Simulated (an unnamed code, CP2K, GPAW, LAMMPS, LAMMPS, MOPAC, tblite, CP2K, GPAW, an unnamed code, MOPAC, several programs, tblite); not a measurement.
# What cheap methods get right for Zn2SeS

Aim: run Zn2SeS through methods of unlike cost and see what each gets, and at what price.

Computed with LAMMPS, MOPAC, tblite, CP2K, GPAW, the unnamed code (versions at each run) (no spin polarisation, static lattice; gaps from single points on the cell relaxed beforehand with r²SCAN, unless a step's input says otherwise).

## (1) Starting point

Symmetry: R3m, No. 160, trigonal system. Conventional cell: a = 3.908 Å, b = 3.908 Å, c = 19.162 Å, α = 90.00°, β = 90.00°, γ = 120.00°. Around Zn (site symmetry 3m) lie 1 S at 2.33 Å and 3 Se at 2.42 Å. Zn (site symmetry 3m) has 3 S at 2.37 Å and 1 Se at 2.45 Å as nearest neighbours. Se (site symmetry 3m) is surrounded by 4 Zn at 2.42 to 2.45 Å. Around S (site symmetry 3m) lie 4 Zn at 2.33 to 2.37 Å.

Coordinates:

```xyz
4
Lattice="1.9539 1.1281 6.3873 -1.9539 1.1281 6.3873 0.0000 -2.2562 6.3873" Properties=species:S:1:pos:R:3 pbc="T T T"
Zn    0.0000    0.0000    0.0723
Zn    0.0000    0.0000    9.5118
Se    0.0000    0.0000   11.9654
S     0.0000    0.0000    2.4027
```

The structure type (database structure) is imposed and need not be the compound's stable one.

## (2) CdTeZnSeHgS0.sw (force field, LAMMPS 22 Jul 2025 update 4)

A classical potential has no electrons, so it gives no gap; it was fitted to a limited set of data, and other properties can be far off.

Contents of data.lmp:

```
crystal

4 atoms
3 atom types

0.0 6.77403818 xlo xhi
0.0 3.74174953 ylo yhi
0.0 3.33271200 zlo zhi
5.64684901 5.64684901 1.70109383 xy xz yz

Masses

1 65.3800
2 78.9710
3 32.0600

Atoms

1 1 0.06818515 0.02054054 0.01257720
2 1 8.96872396 2.70179723 1.65433974
3 2 11.28223709 3.39873510 2.08108235
4 3 2.26550596 0.68247587 0.41788738
```

Contents of in.lmp:

```
units metal
boundary p p p
atom_style atomic
read_data data.lmp
pair_style sw
pair_coeff * * CdTeZnSeHgS0.sw Zn Se S
thermo_style custom step pe press pxx pyy pzz pyz pxz pxy vol fmax
thermo_modify format float %.8f
dump 1 all custom 1 dump.lmp id type x y z fx fy fz
dump_modify 1 sort id format float %.8f
run 0
```

Command:

```console
$ lmp -in in.lmp -log none -nocite
```

Log:

```text
using 1 OpenMP thread(s) per MPI task
Reading data file ...
  triclinic box = (0 0 0) to (6.7740382 3.7417495 3.332712) with tilt (5.646849 5.646849 1.7010938)
WARNING: Triclinic box skew is large. LAMMPS will run inefficiently. (src/src/domain.cpp:221)
  1 by 1 by 1 MPI processor grid
  reading atoms ...
  4 atoms
  read_data CPU = 0.001 seconds
WARNING: No fixes with time integration, atoms won't move
Neighbor list info ...
  max neighbors/atom: 2000, page size: 100000
  master list distance cutoff = 6.3087989
  ghost atom cutoff = 6.3087989
  binsize = 3.1543995, bins = 6 2 2
  1 neighbor lists, perpetual/occasional/extra = 1 0 0
  (1) pair sw, perpetual
      attributes: full, newton on
      pair build: full/bin/atomonly
      stencil: full/bin/3d
      bin: standard
Setting up Verlet run ...
  Unit style    : metal
  Current step  : 0
  Time step     : 0.001
Per MPI rank memory allocation (min/avg/max) = 3.088 | 3.088 | 3.088 Mbytes
   Step         PotEng         Press           Pxx            Pyy            Pzz            Pyz            Pxz            Pxy           Volume          Fmax
         0  -11.49090968 13170.22458272 20405.68870826 9880.79812093 9224.18691899 643.20538190 2135.14668541 3487.03360335 84.47343180 0.25880880
Loop time of 2.28e-06 on 1 procs for 0 steps with 4 atoms

0.0% CPU use with 1 MPI tasks x 1 OpenMP threads

MPI task timing breakdown:
Section |  min time  |  avg time  |  max time  |%varavg| %total
---------------------------------------------------------------
Pair    | 0          | 0          | 0          |   0.0 |  0.00
Neigh   | 0          | 0          | 0          |   0.0 |  0.00
Comm    | 0          | 0          | 0          |   0.0 |  0.00
Output  | 0          | 0          | 0          |   0.0 |  0.00
Modify  | 0          | 0          | 0          |   0.0 |  0.00
Other   |            | 2.28e-06   |            |       |100.00

Nlocal:              4 ave           4 max           4 min
Histogram: 1 0 0 0 0 0 0 0 0 0
Nghost:            435 ave         435 max         435 min
Histogram: 1 0 0 0 0 0 0 0 0 0
Neighs:              0 ave           0 max           0 min
Histogram: 1 0 0 0 0 0 0 0 0 0
FullNghs:          184 ave         184 max         184 min
Histogram: 1 0 0 0 0 0 0 0 0 0

Total # of neighbors = 184
Ave neighs/atom = 46
Neighbor list builds = 0
Dangerous builds = 0
```

Wall time 0.18 s (1 thread of Arm Neoverse V1, shared host); peak memory 0.03 GiB.

Pressure 1.3 GPa.

## (3) CdTeZnSeHgS0.sw: relaxing cell and atoms

data.lmp is that of step 2.

Contents of in.lmp:

```
units metal
boundary p p p
atom_style atomic
read_data data.lmp
pair_style sw
pair_coeff * * CdTeZnSeHgS0.sw Zn Se S
thermo_style custom step pe press pxx pyy pzz pyz pxz pxy vol fmax
thermo_modify format float %.8f
dump 1 all custom 10 dump.lmp id type x y z fx fy fz
dump_modify 1 sort id format float %.8f
thermo 10
fix 1 all box/relax tri 0.0 vmax 0.001
min_style cg
minimize 0.0 1.0e-6 400 4000
minimize 0.0 1.0e-6 400 4000
unfix 1
undump 1
write_dump all custom end.lmp id type x y z modify sort id format float %.8f
run 0
```

Command:

```console
$ lmp -in in.lmp -log none -nocite
```

Log:

```text
using 1 OpenMP thread(s) per MPI task
Reading data file ...
  triclinic box = (0 0 0) to (6.7740382 3.7417495 3.332712) with tilt (5.646849 5.646849 1.7010938)
WARNING: Triclinic box skew is large. LAMMPS will run inefficiently. (src/src/domain.cpp:221)
  1 by 1 by 1 MPI processor grid
  reading atoms ...
  4 atoms
  read_data CPU = 0.001 seconds
Neighbor list info ...
  max neighbors/atom: 2000, page size: 100000
  master list distance cutoff = 6.3087989
  ghost atom cutoff = 6.3087989
  binsize = 3.1543995, bins = 6 2 2
  1 neighbor lists, perpetual/occasional/extra = 1 0 0
  (1) pair sw, perpetual
      attributes: full, newton on
      pair build: full/bin/atomonly
      stencil: full/bin/3d
      bin: standard
Setting up cg style minimization ...
  Unit style    : metal
  Current step  : 0
WARNING: Energy due to 6 extra global DOFs will be included in minimizer energies
 (src/src/min.cpp:222)
Per MPI rank memory allocation (min/avg/max) = 4.213 | 4.213 | 4.213 Mbytes
   Step         PotEng         Press           Pxx            Pyy            Pzz            Pyz            Pxz            Pxy           Volume          Fmax
         0  -11.49090968 13170.22458272 20405.68870826 9880.79812093 9224.18691899 643.20538190 2135.14668541 3487.03360335 84.47343180 0.25880880
        10  -11.49815465 224.51440632 550.61519887 116.56575233 6.36226777 589.23877104 1590.79386060 1575.77464944 85.72450525 0.13700337
        19  -11.49981899 11.81488951 164.70405252 -15.32572834 -113.93365564 49.05050673 70.69476776 84.97498546 85.70201381 0.00539805
Loop time of 0.000787942 on 1 procs for 19 steps with 4 atoms

42.9% CPU use with 1 MPI tasks x 1 OpenMP threads

Minimization stats:
  Stopping criterion = linesearch alpha is zero
  Energy initial, next-to-last, final =
      -11.490909677409  -11.4998189899804  -11.4998189899804
  Force two-norm initial, final = 1.3911726 0.017527313
  Force max component initial, final = 1.0758731 0.008725929
  Final line search alpha, max atom move = 3.7709783e-05 3.2905289e-07
  Iterations, force evaluations = 19 46

MPI task timing breakdown:
Section |  min time  |  avg time  |  max time  |%varavg| %total
---------------------------------------------------------------
Pair    | 0.00036456 | 0.00036456 | 0.00036456 |   0.0 | 46.27
Neigh   | 0          | 0          | 0          |   0.0 |  0.00
Comm    | 7.0003e-05 | 7.0003e-05 | 7.0003e-05 |   0.0 |  8.88
Output  | 3.0893e-05 | 3.0893e-05 | 3.0893e-05 |   0.0 |  3.92
Modify  | 0          | 0          | 0          |   0.0 |  0.00
Other   |            | 0.0003225  |            |       | 40.93

Nlocal:              4 ave           4 max           4 min
Histogram: 1 0 0 0 0 0 0 0 0 0
Nghost:            435 ave         435 max         435 min
Histogram: 1 0 0 0 0 0 0 0 0 0
Neighs:              0 ave           0 max           0 min
Histogram: 1 0 0 0 0 0 0 0 0 0
FullNghs:          184 ave         184 max         184 min
Histogram: 1 0 0 0 0 0 0 0 0 0

Total # of neighbors = 184
Ave neighs/atom = 46
Neighbor list builds = 0
Dangerous builds = 0
Setting up cg style minimization ...
  Unit style    : metal
  Current step  : 19
WARNING: Energy due to 6 extra global DOFs will be included in minimizer energies
 (src/src/min.cpp:222)
Per MPI rank memory allocation (min/avg/max) = 5.464 | 5.464 | 5.464 Mbytes
   Step         PotEng         Press           Pxx            Pyy            Pzz            Pyz            Pxz            Pxy           Volume          Fmax
        19  -11.49981899 11.81488951 164.70405252 -15.32572834 -113.93365564 49.05050673 70.69476776 84.97498546 85.70201381 0.00539805
        20  -11.49982131 -44.11197281 -131.94236471 -26.19352338 25.79996965 -36.67921362 11.91154442 -1.28062401 85.70618106 0.00776642
        23  -11.49982472 21.45069534 96.03524749 -17.94882136 -13.73434010 -3.92454593 0.26960387 13.55565343 85.69851002 0.00088722
Loop time of 0.000428372 on 1 procs for 4 steps with 4 atoms

43.0% CPU use with 1 MPI tasks x 1 OpenMP threads

Minimization stats:
  Stopping criterion = linesearch alpha is zero
  Energy initial, next-to-last, final =
     -11.4998189899804  -11.4998247230676  -11.4998247230676
  Force two-norm initial, final = 0.017645028 0.0055971067
  Force max component initial, final = 0.0088101835 0.0051358007
  Final line search alpha, max atom move = 0.00036613178 1.8803799e-06
  Iterations, force evaluations = 4 25

MPI task timing breakdown:
Section |  min time  |  avg time  |  max time  |%varavg| %total
---------------------------------------------------------------
Pair    | 0.00018806 | 0.00018806 | 0.00018806 |   0.0 | 43.90
Neigh   | 0          | 0          | 0          |   0.0 |  0.00
Comm    | 3.8357e-05 | 3.8357e-05 | 3.8357e-05 |   0.0 |  8.95
Output  | 2.5254e-05 | 2.5254e-05 | 2.5254e-05 |   0.0 |  5.90
Modify  | 0          | 0          | 0          |   0.0 |  0.00
Other   |            | 0.0001767  |            |       | 41.25

Nlocal:              4 ave           4 max           4 min
Histogram: 1 0 0 0 0 0 0 0 0 0
Nghost:            435 ave         435 max         435 min
Histogram: 1 0 0 0 0 0 0 0 0 0
Neighs:              0 ave           0 max           0 min
Histogram: 1 0 0 0 0 0 0 0 0 0
FullNghs:          184 ave         184 max         184 min
Histogram: 1 0 0 0 0 0 0 0 0 0

Total # of neighbors = 184
Ave neighs/atom = 46
Neighbor list builds = 0
Dangerous builds = 0
WARNING: No fixes with time integration, atoms won't move
Setting up Verlet run ...
  Unit style    : metal
  Current step  : 23
  Time step     : 0.001
Per MPI rank memory allocation (min/avg/max) = 3.088 | 3.088 | 3.088 Mbytes
   Step         PotEng         Press           Pxx            Pyy            Pzz            Pyz            Pxz            Pxy           Volume          Fmax
        23  -11.49982472 21.45069534 96.03524749 -17.94882136 -13.73434010 -3.92454593 0.26960387 13.55565343 85.69851002 0.00088722
Loop time of 1.23e-06 on 1 procs for 0 steps with 4 atoms

81.3% CPU use with 1 MPI tasks x 1 OpenMP threads

MPI task timing breakdown:
Section |  min time  |  avg time  |  max time  |%varavg| %total
---------------------------------------------------------------
Pair    | 0          | 0          | 0          |   0.0 |  0.00
Neigh   | 0          | 0          | 0          |   0.0 |  0.00
Comm    | 0          | 0          | 0          |   0.0 |  0.00
Output  | 0          | 0          | 0          |   0.0 |  0.00
Modify  | 0          | 0          | 0          |   0.0 |  0.00
Other   |            | 1.23e-06   |            |       |100.00

Nlocal:              4 ave           4 max           4 min
Histogram: 1 0 0 0 0 0 0 0 0 0
Nghost:            435 ave         435 max         435 min
Histogram: 1 0 0 0 0 0 0 0 0 0
Neighs:              0 ave           0 max           0 min
Histogram: 1 0 0 0 0 0 0 0 0 0
FullNghs:          184 ave         184 max         184 min
Histogram: 1 0 0 0 0 0 0 0 0 0

Total # of neighbors = 184
Ave neighs/atom = 46
Neighbor list builds = 0
Dangerous builds = 0
```

Wall time 0.12 s (1 thread of Arm Neoverse V1, shared host); peak memory 0.03 GiB.

The volume goes from 21.12 to 21.42 Å³ an atom.

Further single points at scaled volumes (its own cell, shape and fractional coordinates held; logs not shown):

```
volume (Å³/atom)  energy (meV/atom, from the lowest)
           20.14                                22.9
           20.78                                 5.4
           21.42                                 0.0
           22.07                                 4.8
           22.71                                18.4
```

A third-order Birch-Murnaghan fit gives V₀ = 21.42 Å³ an atom and B₀ = 85 GPa, with shape and fractional coordinates held.

(Continued in part 2 of 3.)
